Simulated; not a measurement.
**BaCuGe (P-6m2): all-electron equation of state in Python**

Where is the equilibrium volume of BaCuGe (P-6m2) with all electrons, and how stiff is it? Aim: an all-electron equation of state, for BaCuGe (P-6m2), run from a script.

Computed with the Python package of the program. Level of theory: DFT PBEsol, all-electron LAPW.

**1. The system**

Symmetry: P-6m2, No. 187, hexagonal system. The conventional cell has a = 4.234 Å, b = 4.234 Å, c = 5.046 Å, α = 90.00°, β = 90.00°, γ = 120.00°. Ba (site symmetry -6m2) is surrounded by 6 Cu at 3.51 Å and 6 Ge at 3.51 Å. Cu (site symmetry -6m2) has 3 Ge at 2.44 Å in its first shell of neighbours. Ge (site symmetry -6m2) has 3 Cu at 2.44 Å in its first shell of neighbours.

The script holds or builds the structure itself.

**2. Script**

Input file bacuge.py:

```python
# -*- coding: utf-8 -*-
"""E(V) of BaCuGe on LAPW."""

import warnings

import dft as az
from ase.eos import EquationOfState
from ase.units import GPa
import numpy as np

vectors0 = np.array([
    [4.234322, 0.0, 0.0],
    [-2.117161, 3.667031, 0.0],
    [0.0, 0.0, 5.045504],
])
sites = [
    ("Ba", (0.0, 0.0, 0.0)),
    ("Cu", (1 / 3, 2 / 3, 0.5)),
    ("Ge", (2 / 3, 1 / 3, 0.5)),
]


def on_lattice(cell):
    crystal = az.Crystal(lattice=az.Lattice.of(cell))
    for symbol, position in sites:
        crystal = crystal.atom(symbol, position)
    return crystal

warnings.simplefilter("ignore", az.DeckWarning)

volumes, energies = [], []
for scale in np.linspace(0.92, 1.08, 5):
    cell = vectors0 * scale ** (1 / 3)
    base = (
        on_lattice(cell).calculation()
        .functional(az.Functional.PBESOL)
        .occupations("cold", width=0.15)
        .scf(tolerance=1e-09)
        .kpoints(8, 8, 6)
        .pseudopotentials("all_electron", lapw=True)
    )
    r = base.run().report
    volumes.append(abs(np.linalg.det(cell)) / len(sites))
    energies.append(r["free_energy_ev"] / len(sites))
    print(f"{scale:.3f} {volumes[-1]:9.4f} A^3/atom {energies[-1]:16.5f} eV/atom  (estimated basis error {1000 * r['lapw_basis_errors']['total_ev_per_atom']:.2f} meV/atom)")
v0, e0, bulk = EquationOfState(volumes, energies, eos="birchmurnaghan").fit()
print(f"V0 = {v0:.4f} A^3/atom, B0 = {bulk / GPa:.1f} GPa")
```

**3. Launch**

The run is started by

```
python bacuge.py
```

Log:

```text
0.920   24.0253 A^3/atom    -107786.39832 eV/atom  (estimated basis error 0.12 meV/atom)
0.960   25.0699 A^3/atom    -107786.40503 eV/atom  (estimated basis error 0.12 meV/atom)
1.000   26.1145 A^3/atom    -107786.39725 eV/atom  (estimated basis error 0.12 meV/atom)
1.040   27.1591 A^3/atom    -107786.37794 eV/atom  (estimated basis error 0.12 meV/atom)
1.080   28.2037 A^3/atom    -107786.34949 eV/atom  (estimated basis error 0.13 meV/atom)
V0 = 24.9912 A^3/atom, B0 = 53.9 GPa
```

Run time: 11 min. Hardware: 1 thread of Arm Neoverse V1, shared host; peak memory 0.67 GiB.

**4. Run by run**

The 5 runs, in the order started:

```csv
run,volume (Å³/atom),energy from run 2 (meV/atom),SCF cycles,CPU time (s)
1,24.025,6.72,16,140
2,25.070,0.00,15,130
3,26.115,7.78,15,130
4,27.159,27.10,15,140
5,28.204,55.55,16,130
```

Energies are free energies F = E - TS of the smeared occupations. 

**5. Results**

| quantity | value |
| --- | --- |
| runs compared | 5 |
| range of energy | 55.55 meV/atom |
| lowest point, volume (Å³/atom) | 25.070 |
| equilibrium volume (fit) | 24.99 Å³/atom |
| bulk modulus (fit) | 54 GPa |

In words: A third-order Birch-Murnaghan fit through the 5 points has its minimum at 24.99 Å³ an atom, 4.3 % below the typed cell, with a bulk modulus of 54 GPa and dB/dP = 4.5. From that minimum the energy rises by 6.8 meV an atom on the compressed side and 55.6 meV on the expanded side. The window is off centre, so dB/dP is rough. All-electron totals depend on functional, relativistic treatment and basis; only differences at equal settings carry meaning. The run is spin-unpolarised. Shape and fractional positions are held along the curve, so the bulk modulus is an upper value where they are free to relax, by a factor of two or more in layered or hydrogen-bonded cells. The mesh is modest for a metal, so energies can be off by several to tens of meV an atom and pressures by half a GPa or more; differences at equal mesh fare better. The structure comes from a database of computed cells and needn't be a stable or known phase.
